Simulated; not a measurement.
# Ti3Ag: equation of state with LDA

Crystal: Ti3Ag.

```
CELL_PARAMETERS angstrom
4.18700 0.00000 0.00000
0.00000 4.18700 0.00000
0.00000 0.00000 3.95000
ATOMIC_POSITIONS crystal
Ag 0.00000 0.00000 0.00000
Ti 0.50000 0.50000 0.00000
Ti 0.50000 0.00000 0.50000
Ti 0.00000 0.50000 0.50000
```

```
Program             : unnamed code
Task                : equation of state
Functional          : LDA
Potentials or basis : built-in PAW
Cutoff              : 420 eV
Density cutoff      : 1680 eV
k mesh              : 7 × 7 × 7
Occupations         : fermi-dirac, width 0.05 eV
Spin                : no spin polarisation
```

```yaml
Equilibrium_volume: "15.85 Å³/atom (rough: see the caveat)"
Bulk_modulus_at_fixed_shape_and_positions: 138 GPa (rough)
```

Energy against volume, from the lowest point:
| volume (Å³/atom) | energy (meV/atom) |
| --- | --- |
| 16.273 | 0.00 |
| 16.619 | 10.07 |
| 16.966 | 25.16 |
| 17.312 | 44.75 |
| 17.658 | 68.33 |
| 18.004 | 95.48 |
| 18.351 | 125.79 |

All runs of the series together: 15 s on 2 threads of AMD EPYC 7R43 64-Core Processor (Zen 3) (shared host).

Caveat: the minimum lies near or beyond the end of the volumes run; the cell was scaled at fixed shape and fractional positions, which overstates the stiffness of a crystal with free parameters, most of all of layers and chains.
